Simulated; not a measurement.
# RuPt4: a trial structure relaxed, part 3 of 3

The task: take a trial cell of RuPt4 to zero force and stress.

DFT PBE, scalar-relativistic, plane waves, PAW.

**5. Final relaxation**

The end of the coarse run is made exact in the group found at a tolerance of 0.06 Å and reduced to its primitive cell.

Input file input.yaml:

```yaml
crystal:
  lattice:
    - [3.9287995211, -4.1646750737, 0.0]
    - [3.9287995211, 4.1646750737, 0.0]
    - [0.0, 0.0, 2.6934619778]
  atoms:
    - { symbol: Ru, position: [0.0, 0.0, 0.0] }
    - { symbol: Pt, position: [0.3184308846, 0.3184308846, 0.0] }
    - { symbol: Pt, position: [0.2665145002, 0.7334854998, 0.5] }
    - { symbol: Pt, position: [0.7334854998, 0.2665145002, 0.5] }
    - { symbol: Pt, position: [0.6815691154, 0.6815691154, 0.0] }
basis:
  ecutwfc: 420
kpoints:
  mp_grid: { grid: [8, 8, 14] }
hamiltonian:
  xc: pbe
scf:
  occupations: { method: gaussian, width: 0.1 }
output:
  forces: true
  stress: true
  eigenvalues: true
  write_density: true
  write_potential: true
  elf: true
  volumetric_format: npy
relax:
  adjacent_minimum: "off"
  f_tol: 0.01
  max_steps: 80
  cell: { stress_tol: 0.05 }
```

Started as:

```bash
$ dft run input.yaml --threads 1 --pin off --max-ram 2560MiB --backend cpu --events-out ev --progress --plain --runs-dir out
```

Standard output:

```text
Warning: RAYON_NUM_THREADS=1 ignored (pool sized by the plan → 1); use --threads N
Engine: dft, aarch64-unknown-linux-gnu
Pseudopotentials: kind: paw
Pseudopotential: Ru, paw, valence charge 16, recommended cutoff 420 eV (normal), Ru.paw
Pseudopotential: Pt, paw, valence charge 18, recommended cutoff 420 eV (normal), Pt.paw
Functional definition: PBE
  parameter kappa = 0.804
  parameter beta = 0.06672455060314922
  exchange = pbe_x(kappa = kappa, mu = beta*pi^2/3)
  correlation = pbe_c(beta = beta)
Crystal: 5 atoms, lattice volume = 88.142 Å³
Basis set: ecut = 420 eV, 1741 PW (Γ), exchange–correlation on 80×80×40 points (8 copies of the dense FFT grid, shifted against one another)
Bands: 53, of which v1, the nominal top of the filled ones, is band 44 counted from 1 (43 counted from 0)
Symmetry: 8 space group operations
Space group: Cmmm (ITA 65), of the structure as read, at distance tolerance 4.5e-5 Å
k-points: 168 of 896
Non-local potential: Ru, projectors of the file, l = 0: 3, l = 1: 2, l = 2: 2, l = 3: 1
Non-local potential: Pt, projectors of the file, l = 0: 3, l = 1: 2, l = 2: 2, l = 3: 1
PAW form: soft (Blöchl's): semilocal exchange-correlation on the pseudo side does not see the compensation charge
PAW one-centre angular grid: Ru, 590 points (default); XC on 64 Gauss nodes
PAW one-centre angular grid: Pt, 590 points (default); XC on 64 Gauss nodes
Initial density: superposition of atomic densities (neutral atoms: chi_scale 0, normalization atom), corrected by the library's trained network
Initial wavefunctions: pseudopotential atomic-orbital guess
Functional: x = pbe(κ = 0.804, μ = 0.2195149727645171), c = pbe(β = 0.06672455060314922)
SCF iter   1: F=—  HF=-55968.508897 eV  |F-HF|=—  |Δ(HF+E_count)|=         —  Δρ=1.01e-2  dr2=1.30e-1  ethr=1.77e-3  ⟨swp⟩=5.8  Hψ=29977  notcnv=0  defer=40
preconditioner: auto → Kerker (q_TF=auto, 2.728 Å⁻¹)  [metal: Δε(μ)=0.003 eV  Ē_g=6.843 eV  σ=0.100 eV  W_gap=0.02  n_scr=30 (ndim 8)  ℏωp=27.4 eV  f_vac=0.001  D(μ)=6.93/eV (n_scr^D=78)]
SCF iter   2: F=—  HF=-55968.502055 eV  |F-HF|=—  |Δ(HF+E_count)|=   6.84e-3  Δρ=5.01e-3  dr2=4.55e-2  ethr=1.48e-4  ⟨swp⟩=1.0  Hψ=10252  notcnv=0  defer=40
SCF iter   3: F=—  HF=-55968.498530 eV  |F-HF|=—  |Δ(HF+E_count)|=   3.52e-3  Δρ=8.26e-4  dr2=1.72e-3  ethr=5.17e-5  ⟨swp⟩=1.0  Hψ=8539  notcnv=0  defer=40
SCF iter   4: F=—  HF=-55968.498386 eV  |F-HF|=—  |Δ(HF+E_count)|=   1.44e-4  Δρ=1.77e-4  dr2=4.80e-5  ethr=1.95e-6  ⟨swp⟩=2.1  Hψ=11968  notcnv=0  defer=40
SCF iter   5: F=—  HF=-55968.498426 eV  |F-HF|=—  |Δ(HF+E_count)|=   4.04e-5  Δρ=6.35e-5  dr2=2.99e-6  ethr=5.45e-8  ⟨swp⟩=1.9  Hψ=13270  notcnv=0  defer=40
SCF iter   6: F=—  HF=-55968.498427 eV  |F-HF|=—  |Δ(HF+E_count)|=   2.54e-7  Δρ=1.90e-5  dr2=4.92e-7  ethr=3.40e-9  ⟨swp⟩=2.4  Hψ=12979  notcnv=0  defer=40
SCF iter   7: F=-55968.498427 eV  HF=-55968.498427 eV  |F-HF|=4.02e-9  |Δ(HF+E_count)|=   4.65e-8  Δρ=5.07e-6  dr2=3.22e-8  ethr=1.14e-10  ⟨swp⟩=12.5  Hψ=57665  notcnv=0
SCF 1 converged in 7 iterations: F = -55968.498427 eV  dr2 = 3.22e-8
relax step   1: F+E_penalty+E_count = -55968.49842670 eV  Δ(F+E_penalty+E_count) = +0.000e0 eV  max|allowed force component| = 1.558e-1 eV/Å  Δτ_max = 0.0000 Å  P = -0.123 GPa  Ω = 88.142 Å³  (7 SCF iters, dr2 threshold 1.00e-7 eV, accepted)
Crystal: 5 atoms, lattice volume = 88.061 Å³
Basis set: ecut = 420 eV, 1745 PW (Γ), exchange–correlation on 80×80×40 points (8 copies of the dense FFT grid, shifted against one another)
Initial density: handed on by an earlier stage of this run
Initial wavefunctions: those handed on with the density
iter 1 solved again at ethr=5.21e-6 eV; its pass at ethr=3.10e-3 eV (dr2=4.58e-3 eV) is discarded
SCF iter   1: F=—  HF=-55968.503881 eV  |F-HF|=—  |Δ(HF+E_count)|=         —  Δρ=3.53e-3  dr2=4.57e-3  ethr=5.21e-6  ⟨swp⟩=2.0  Hψ=43286  notcnv=0
preconditioner: auto → Kerker (q_TF=auto, 2.728 Å⁻¹)  [metal: Δε(μ)=0.003 eV  Ē_g=6.863 eV  σ=0.100 eV  W_gap=0.02  n_scr=30 (ndim 8)  ℏωp=27.4 eV  f_vac=0.002  D(μ)=7.09/eV (n_scr^D=82)]
SCF iter   2: F=—  HF=-55968.503188 eV  |F-HF|=—  |Δ(HF+E_count)|=   6.93e-4  Δρ=1.87e-3  dr2=1.44e-3  ethr=5.19e-6  ⟨swp⟩=1.0  Hψ=8904  notcnv=0
SCF iter   3: F=—  HF=-55968.502924 eV  |F-HF|=—  |Δ(HF+E_count)|=   2.64e-4  Δρ=1.75e-4  dr2=2.43e-5  ethr=1.63e-6  ⟨swp⟩=2.6  Hψ=15451  notcnv=0
SCF iter   4: F=—  HF=-55968.502962 eV  |F-HF|=—  |Δ(HF+E_count)|=   3.83e-5  Δρ=4.26e-5  dr2=2.01e-6  ethr=2.76e-8  ⟨swp⟩=2.4  Hψ=14892  notcnv=0
iter 5 did not close the SCF: its close was put off for the readings that it lacked (scf_convergence_deferred on its scf_iter line)
SCF iter   5: F=-55968.502962 eV  HF=-55968.502962 eV  |F-HF|=4.11e-8  |Δ(HF+E_count)|=   4.32e-8  Δρ=1.30e-5  dr2=1.79e-7  ethr=2.28e-9  ⟨swp⟩=2.4  Hψ=13465  notcnv=0
SCF iter   6: F=-55968.502962 eV  HF=-55968.502962 eV  |F-HF|=1.20e-9  |Δ(HF+E_count)|=   1.25e-8  Δρ=3.86e-6  dr2=1.60e-8  ethr=2.03e-10  ⟨swp⟩=6.4  Hψ=54921  notcnv=0
SCF 2 converged in 6 iterations: F = -55968.502962 eV  dr2 = 1.60e-8
relax step   2: F+E_penalty+E_count = -55968.50296207 eV  Δ(F+E_penalty+E_count) = -4.535e-3 eV  max|allowed force component| = 6.613e-2 eV/Å  Δτ_max = 0.0211 Å  P = +0.322 GPa  Ω = 88.061 Å³  energy of the carried Pulay correction = +3.457e-5 eV  (6 SCF iters, dr2 threshold 5.00e-7 eV, accepted)
Crystal: 5 atoms, lattice volume = 88.193 Å³
iter 1 solved again at ethr=8.27e-7 eV; its pass at ethr=3.10e-3 eV (dr2=7.27e-4 eV) is discarded
SCF iter   1: F=—  HF=-55968.505000 eV  |F-HF|=—  |Δ(HF+E_count)|=         —  Δρ=8.69e-4  dr2=4.10e-4  ethr=8.27e-7  ⟨swp⟩=3.0  Hψ=40866  notcnv=0
preconditioner: auto → Kerker (q_TF=auto, 2.727 Å⁻¹)  [metal: Δε(μ)=0.003 eV  Ē_g=6.844 eV  σ=0.100 eV  W_gap=0.02  n_scr=30 (ndim 8)  ℏωp=27.4 eV  f_vac=0.002  D(μ)=7.07/eV (n_scr^D=78)]
SCF iter   2: F=—  HF=-55968.505002 eV  |F-HF|=—  |Δ(HF+E_count)|=   1.68e-6  Δρ=4.38e-4  dr2=1.14e-4  ethr=4.66e-7  ⟨swp⟩=1.0  Hψ=8904  notcnv=0
SCF iter   3: F=—  HF=-55968.504988 eV  |F-HF|=—  |Δ(HF+E_count)|=   1.35e-5  Δρ=5.14e-5  dr2=3.59e-6  ethr=1.30e-7  ⟨swp⟩=1.1  Hψ=9146  notcnv=0
iter 4 did not close the SCF: its close was put off for the readings that it lacked (scf_convergence_deferred on its scf_iter line)
SCF iter   4: F=-55968.504988 eV  HF=-55968.504988 eV  |F-HF|=1.33e-7  |Δ(HF+E_count)|=   1.62e-8  Δρ=1.35e-5  dr2=2.41e-7  ethr=4.08e-9  ⟨swp⟩=2.1  Hψ=12703  notcnv=0
iter 5 did not close the SCF: its close was put off for the readings that it lacked (scf_convergence_deferred on its scf_iter line)
SCF iter   5: F=-55968.504988 eV  HF=-55968.504988 eV  |F-HF|=4.42e-9  |Δ(HF+E_count)|=   8.99e-9  Δρ=3.24e-6  dr2=1.56e-8  ethr=2.73e-10  ⟨swp⟩=2.4  Hψ=13538  notcnv=0
SCF iter   6: F=-55968.504988 eV  HF=-55968.504988 eV  |F-HF|=2.33e-10  |Δ(HF+E_count)|=  7.28e-11  Δρ=1.06e-6  dr2=1.59e-9  ethr=1.77e-11  ⟨swp⟩=5.8  Hψ=52581  notcnv=0
SCF 3 converged in 6 iterations: F = -55968.504988 eV  dr2 = 1.59e-9
relax step   3: F+E_penalty+E_count = -55968.50498839 eV  Δ(F+E_penalty+E_count) = -2.026e-3 eV  max|allowed force component| = 6.647e-3 eV/Å  Δτ_max = 0.0047 Å  P = -0.120 GPa  Ω = 88.193 Å³  energy of the carried Pulay correction = -2.178e-5 eV  (6 SCF iters, dr2 threshold 5.00e-7 eV, accepted)
[... 12 lines left out ...]
relax step   4: F+E_penalty+E_count = -55968.50504994 eV  Δ(F+E_penalty+E_count) = -6.154e-5 eV  max|allowed force component| = 3.743e-3 eV/Å  Δτ_max = 0.0005 Å  P = +0.042 GPa  Ω = 88.116 Å³  energy of the carried Pulay correction = +1.099e-5 eV  (6 SCF iters, dr2 threshold 6.27e-8 eV, accepted)
[... 12 lines left out ...]
relax step   5: F+E_penalty+E_count = -55968.50504738 eV  Δ(F+E_penalty+E_count) = +2.553e-6 eV  max|allowed force component| = 1.320e-3 eV/Å  Δτ_max = 0.0003 Å  P = +0.005 GPa  Ω = 88.132 Å³  energy of the carried Pulay correction = +4.179e-6 eV  (6 SCF iters, accepted)
Basis set: ecut = 420 eV, 1745 PW (Γ), exchange–correlation on 80×80×36 points (8 copies of the dense FFT grid, shifted against one another)
Initial wavefunctions: pseudopotential atomic-orbital guess (no wavefunctions were taken with the density)
iter 1 solved again at ethr=1.05e-7 eV; its pass at ethr=3.10e-3 eV (dr2=9.24e-5 eV) is discarded
SCF iter   1: F=—  HF=-55968.505023 eV  |F-HF|=—  |Δ(HF+E_count)|=         —  Δρ=2.70e-5  dr2=3.85e-8  ethr=1.05e-7  ⟨swp⟩=3.8  Hψ=54797  notcnv=0
preconditioner: auto → Kerker (q_TF=auto, 2.728 Å⁻¹)  [metal: Δε(μ)=0.002 eV  Ē_g=6.849 eV  σ=0.100 eV  W_gap=0.01  n_scr=30 (ndim 8)  ℏωp=27.4 eV  f_vac=0.002  D(μ)=7.07/eV (n_scr^D=78)]
SCF iter   2: F=—  HF=-55968.505034 eV  |F-HF|=—  |Δ(HF+E_count)|=   1.07e-5  Δρ=1.35e-5  dr2=8.35e-9  ethr=4.38e-11  ⟨swp⟩=2.8  Hψ=18152  notcnv=0
SCF iter   3: F=—  HF=-55968.505034 eV  |F-HF|=—  |Δ(HF+E_count)|=   7.07e-7  Δρ=1.66e-6  dr2=4.19e-10  ethr=9.49e-12  ⟨swp⟩=2.3  Hψ=14291  notcnv=0
iter 4 did not close the SCF: its close was put off for the readings that it lacked (scf_convergence_deferred on its scf_iter line)
SCF iter   4: F=-55968.505034 eV  HF=-55968.505034 eV  |F-HF|=1.53e-10  |Δ(HF+E_count)|=   8.56e-9  Δρ=3.00e-7  dr2=2.81e-11  ethr=1.00e-12  ⟨swp⟩=1.0  Hψ=8908  notcnv=0
iter 5 did not close the SCF: its close was put off for the readings that it lacked (scf_convergence_deferred on its scf_iter line)
SCF iter   5: F=-55968.505034 eV  HF=-55968.505034 eV  |F-HF|=0.00e0  |Δ(HF+E_count)|=  1.60e-10  Δρ=4.45e-8  dr2=1.16e-12  ethr=1.00e-12  ⟨swp⟩=1.0  Hψ=8904  notcnv=0
iter 6 did not close the SCF: its close was put off for the readings that it lacked (scf_convergence_deferred on its scf_iter line)
SCF iter   6: F=-55968.505034 eV  HF=-55968.505034 eV  |F-HF|=7.28e-12  |Δ(HF+E_count)|=  7.28e-12  Δρ=7.40e-9  dr2=8.99e-14  ethr=1.00e-12  ⟨swp⟩=1.0  Hψ=8904  notcnv=0
iter 7 did not close the SCF: its close was put off for the readings that it lacked (scf_convergence_deferred on its scf_iter line)
SCF iter   7: F=-55968.505034 eV  HF=-55968.505034 eV  |F-HF|=1.46e-11  |Δ(HF+E_count)|=  1.46e-11  Δρ=3.16e-9  dr2=1.76e-14  ethr=1.00e-12  ⟨swp⟩=1.0  Hψ=8904  notcnv=0
SCF iter   8: F=-55968.505034 eV  HF=-55968.505034 eV  |F-HF|=1.46e-11  |Δ(HF+E_count)|=  1.46e-11  Δρ=9.01e-10  dr2=1.28e-15  ethr=1.00e-12  ⟨swp⟩=2.6  Hψ=25745  notcnv=0
SCF 6 converged in 8 iterations: F = -55968.505034 eV  dr2 = 1.28e-15
relax step   6: F+E_penalty+E_count = -55968.50503448 eV  Δ(F+E_penalty+E_count) = +1.291e-5 eV  max|allowed force component| = 1.367e-3 eV/Å  Δτ_max = 0.0000 Å  P = +0.005 GPa  Ω = 88.132 Å³  stress off target by 1.36e-2 GPa  SCF on the basis re-selected at this cell (its energy is not comparable with the rows above)  (8 SCF iters)
basis re-selected at this cell: Δ(F+E_penalty+E_count) = +1.291e-5 eV, ΔP = +0.000 GPa vs the last step (what re-selecting the basis moved, of the pressure what is left beyond the Pulay correction that the steps carried, after the strain that the cell walked since its last selection, with what the two solves' SCF thresholds leave and, on support functions, any second-order correction that the steps lacked; it is no measure of the basis error at this ecutwfc). The dense FFT grid was sized anew with the basis: this SCF ran on 40×40×18 points, the steps before it on 40×40×20, so part of this shift can come from that change (see relax.cell in the input reference). This SCF's stress stands 1.36e-2 GPa from its target on what of the cell is left free (relax.cell.stress_tol is 5.00e-2 GPa) and its largest allowed force component is 1.37e-3 eV/Å (relax.f_tol is 1.00e-2 eV/Å): within both
SCF converged after 8 iterations
Free energy (F): -55968.505034 eV
Harris-Foulkes:  -55968.505034 eV  (|F-HF|=1.46e-11)
Internal energy: -55968.469686 eV  (E = F + TS)
E sigma→0 (E₀):  -55968.487360 eV
Entropy (-TS):   -0.035349 eV (-7.070 meV/atom)
Fermi energy:    18.647279 eV
--- Per-component energies (eV) ---
  E_band       = -959.007617
  E_kinetic    = 3061.272495
  E_local      = -8961.986508  (includes V_loc(G=0)·N_el)
  E_nonlocal   = 1144.146165
  E_hartree    = 3310.974297
  E_xc         = -1234.458519
  E_vxc        = -1446.035208  (∫ρ·V_xc dr)
  E_paw        = -41277.856159  (= ΣΔE_a)
  E_vpaw       = -1378.353751  (= ΣTr[D̂ρ^β])
  E_aug_tail   = 0.000598  (compensation charges beyond the density's cutoff)
  E_ewald      = -12010.562054
  E_smearing   = -0.035349  (= −TS)
  E_closure    = 0.000000  (closes the sum)
  Σ components = -55968.505034   (vs F -55968.505034, Δ=0.00e0)
--- Forces (eV/Å), atoms counted from 1 ---
  atom   1  Ru    -0.00000000    -0.00000000     0.00000000
  atom   2  Pt    -0.00136687    -0.00000000    -0.00000000
  atom   3  Pt     0.00000000    -0.00032558    -0.00000000
  atom   4  Pt     0.00000000     0.00032558     0.00000000
  atom   5  Pt     0.00136687     0.00000000     0.00000000
  max |Σ_I F_I| component: 0.00e0 eV/Å
--- Stress (GPa, compression-positive) ---
       -0.006323      -0.000000      -0.000000
       -0.000000       0.006730       0.000000
       -0.000000       0.000000       0.013620
  P = ⅓ Tr σ = 0.0047 GPa (0.047 kbar)
--- Band table (eV; the first three rows and the last of 168) ---
  k-point 0: bands = ["-79.5837", "-79.5779", "-79.5560", "-79.5532", "-54.3386", "-34.0835", "-34.0159", "-33.9169", "-33.8688", "-33.7414", "-33.7261", "-33.7048", "-33.6107", "-33.6082", "-33.5991", "-33.5095", "-33.4575", "-24.3913", "-24.3519", "-23.9348", "9.9765", "12.0403", "12.2858", "12.4162", "13.2782", "13.6603", "13.9460", "14.4531", "14.5471", "14.9805", "15.7115", "15.8886", "16.0757", "16.2391", "16.6192", "16.6844", "16.7249", "16.7961", "16.8731", "17.8518", "17.9542", "18.0733", "18.1578", "18.7531", "18.8188", "18.8301", "19.1942", "19.7252", "19.7899", "20.1657", "20.9076", "23.3030", "25.3125"]
  k-point 1: bands = ["-79.5826", "-79.5770", "-79.5551", "-79.5525", "-54.3358", "-34.0800", "-34.0123", "-33.9148", "-33.8722", "-33.7566", "-33.7471", "-33.7008", "-33.6280", "-33.6167", "-33.6077", "-33.5062", "-33.4581", "-24.3885", "-24.3492", "-23.9625", "10.1254", "12.2020", "12.4570", "12.5825", "13.3269", "13.7133", "14.0640", "14.5283", "14.5383", "15.0458", "15.6638", "15.6838", "16.1286", "16.1527", "16.4780", "16.5698", "16.5848", "16.5889", "16.6270", "17.5628", "17.9302", "18.0103", "18.5539", "18.6552", "18.7448", "18.8223", "19.1025", "19.7481", "19.8163", "20.4660", "21.6955", "23.6265", "25.3187"]
  k-point 2: bands = ["-79.5794", "-79.5745", "-79.5526", "-79.5507", "-54.3277", "-34.0704", "-34.0024", "-33.9092", "-33.8857", "-33.8026", "-33.7959", "-33.6894", "-33.6809", "-33.6649", "-33.6026", "-33.4995", "-33.4602", "-24.3807", "-24.3417", "-24.0400", "10.5487", "12.6289", "12.9377", "13.0360", "13.4405", "13.8656", "14.2453", "14.5391", "14.8140", "15.2399", "15.4731", "15.5063", "15.6859", "15.8392", "15.9759", "16.1436", "16.2504", "16.3880", "16.8928", "17.1497", "17.6620", "17.9223", "18.0940", "18.7203", "18.7596", "18.8825", "19.5491", "20.0049", "20.1974", "21.1969", "23.0178", "24.4533", "25.3138"]
  k-point 167: bands = ["-79.5596", "-79.5596", "-79.5408", "-79.5379", "-54.2801", "-34.1156", "-34.1059", "-34.0556", "-33.9735", "-33.9376", "-33.9121", "-33.8753", "-33.8559", "-33.6080", "-33.5956", "-33.4842", "-33.4748", "-24.4802", "-24.3349", "-24.2980", "12.2568", "12.6160", "12.8459", "13.1513", "13.2715", "13.5876", "13.7207", "13.9392", "14.0729", "14.4912", "16.5438", "16.6012", "16.9729", "17.0635", "17.1306", "17.3455", "17.4434", "17.4877", "17.8538", "18.1015", "18.2880", "18.3086", "18.6630", "19.3196", "19.3547", "19.8875", "20.0151", "21.9987", "22.4750", "23.2258", "24.0253", "25.0330", "25.3235"]
--- Relaxed structure (5 steps of the walk, 5 accepted, 1 SCFs on fresh bases) ---
  F+E_penalty+E_count = -55968.50503448 eV   max|allowed force component| = 1.367e-3 eV/Å   (the final SCF, on the basis selected at the relaxed cell)
  cell:  # Å, volume = 88.1320 Å³
    - [3.941030992955456, -4.171318673096478, 2.4602224413686115e-33]
    - [3.941030992955456, 4.171318673096478, 2.6404526824654802e-33]
    - [1.7484316052999928e-33, 5.828105350999976e-35, 2.680528501727415]
  atoms:
    - { symbol: Ru, position: [8.90370491539467e-20, 9.033871393367102e-20, 0.0] }
    - { symbol: Pt, position: [0.3163190411809335, 0.3163190411809335, 0.0] }
    - { symbol: Pt, position: [0.26854423052753795, 0.731455769472462, 0.5] }
    - { symbol: Pt, position: [0.731455769472462, 0.26854423052753795, 0.5] }
    - { symbol: Pt, position: [0.6836809588190664, 0.6836809588190664, 0.0] }
```

It took 8.1 min on 1 thread of Arm Neoverse N1, shared host; peak memory 0.76 GiB.

Step by step:

```csv
step,E - E(step 1) (eV/cell),largest force component (eV/Å),pressure (GPa),volume (Å³)
1,0.0000,0.1558,-0.12,88.14
2,-0.0045,0.0661,0.32,88.06
3,-0.0066,0.0066,-0.12,88.19
4,-0.0066,0.0037,0.04,88.12
5,-0.0066,0.0013,0.00,88.13
6,-0.0066,0.0014,0.00,88.13
```

Step 1 is the start. Step 6 repeats the geometry before it on a plane-wave basis chosen anew for that cell, so its energy need not be comparable with the rows above.

Lengths and angles in the start's conventional setting:

|  | before | after | change |
| --- | --- | --- | --- |
| a (Å) | 7.858 | 7.882 | +0.3 % |
| b (Å) | 8.329 | 8.343 | +0.2 % |
| c (Å) | 2.693 | 2.681 | -0.5 % |
| volume (Å³/atom) | 17.63 | 17.63 | 0.0 % |
| shortest distance (Å) | 2.502 | 2.493 | -0.4 % |
| space group (0.01 Å) | Cmmm | Cmmm | same |

Forces and stress were held to the start's 8 operations: a distortion of lower symmetry was not tested.

The maps below are laid out on this run's own conventional cell (a, b, c = 7.882, 8.343, 2.681 Å).

Density in a lattice plane of the grid's cell (edges 7.88 and 8.34 Å, at 0.000 of the third edge), which holds Ru and Pt.

Values in e/Å³, 12 rows by 12 columns:
```
 3.35  0.90  0.32  1.60  3.53  0.72  0.25  0.72  3.53  1.60  0.32  0.90
 0.35  0.22  0.10  0.12  0.21  0.27  0.33  0.27  0.21  0.12  0.10  0.22
 0.44  0.26  0.09  0.05  0.09  0.26  0.44  0.26  0.09  0.05  0.09  0.26
 0.33  0.27  0.21  0.12  0.10  0.22  0.35  0.22  0.10  0.12  0.21  0.27
 0.25  0.72  3.53  1.60  0.32  0.90  3.35  0.90  0.32  1.60  3.53  0.72
 0.29  2.41 11.44  6.38  0.67  3.88 10.10  3.88  0.67  6.38 11.44  2.41
 0.25  0.72  3.53  1.60  0.32  0.90  3.35  0.90  0.32  1.60  3.53  0.72
 0.33  0.27  0.21  0.12  0.10  0.22  0.35  0.22  0.10  0.12  0.21  0.27
 0.44  0.26  0.09  0.05  0.09  0.26  0.44  0.26  0.09  0.05  0.09  0.26
 0.35  0.22  0.10  0.12  0.21  0.27  0.33  0.27  0.21  0.12  0.10  0.22
 3.35  0.90  0.32  1.60  3.53  0.72  0.25  0.72  3.53  1.60  0.32  0.90
10.10  3.88  0.67  6.38 11.44  2.41  0.29  2.41 11.44  6.38  0.67  3.88
```
Columns run along the first of these edges and rows up along the second, over one cell in 12 and 12 even steps from the bottom left corner. Atoms in the plane (fractional): Ru at (0.00, 0.00), Ru at (0.50, 0.50), Pt at (0.32, 0.00), Pt at (0.82, 0.50), Pt at (0.18, 0.50), Pt at (0.68, 0.00).

ELF in the same plane.

Values, 12 rows by 12 columns:
```
0.57 0.31 0.29 0.42 0.55 0.29 0.23 0.29 0.55 0.42 0.29 0.31
0.30 0.26 0.15 0.16 0.23 0.25 0.26 0.25 0.23 0.16 0.15 0.26
0.32 0.26 0.13 0.05 0.13 0.26 0.32 0.26 0.13 0.05 0.13 0.26
0.26 0.25 0.23 0.16 0.15 0.26 0.30 0.26 0.15 0.16 0.23 0.25
0.23 0.29 0.55 0.42 0.29 0.31 0.57 0.31 0.29 0.42 0.55 0.29
0.22 0.46 0.67 0.62 0.33 0.60 0.14 0.60 0.33 0.62 0.67 0.46
0.23 0.29 0.55 0.42 0.29 0.31 0.57 0.31 0.29 0.42 0.55 0.29
0.26 0.25 0.23 0.16 0.15 0.26 0.30 0.26 0.15 0.16 0.23 0.25
0.32 0.26 0.13 0.05 0.13 0.26 0.32 0.26 0.13 0.05 0.13 0.26
0.30 0.26 0.15 0.16 0.23 0.25 0.26 0.25 0.23 0.16 0.15 0.26
0.57 0.31 0.29 0.42 0.55 0.29 0.23 0.29 0.55 0.42 0.29 0.31
0.14 0.60 0.33 0.62 0.67 0.46 0.22 0.46 0.67 0.62 0.33 0.60
```
Columns run along the first of these edges and rows up along the second, over one cell in 12 and 12 even steps from the bottom left corner. Atoms in the plane (fractional): Ru at (0.00, 0.00), Ru at (0.50, 0.50), Pt at (0.32, 0.00), Pt at (0.82, 0.50), Pt at (0.18, 0.50), Pt at (0.68, 0.00).

Both are smooth fields of the valence electrons: close to the nuclei they are not physical.

**6. Outcome**

This closing draws on all 3 parts. Changes of volume or cell count from the first structure of part 1.

| quantity | value |
| --- | --- |
| symmetry at the end (tolerance 0.05 Å) | space group Cmmm (No. 65) |
| conventional cell | a = 7.882 Å, b = 8.343 Å, c = 2.681 Å, α = 90.00°, β = 90.00°, γ = 90.00° |
| volume | 17.63 Å³/atom |
| energy over the elements | +0.45 eV/atom |
| gap on the mesh | none (metal) |

What this shows: The space group Cmmm (No. 65) is kept, and the volume per atom grows by 17.0 % from the first guess. With a positive formation energy it can't be a ground state. No finished test with a distortion of lower symmetry is shown, so the end may be a saddle point. The runs treat Pt without spin-orbit coupling. Where forces pass 15 eV/Å atoms stand far too close, the PAW spheres overlap strongly and those numbers are rough. Other magnetic orders were not searched.
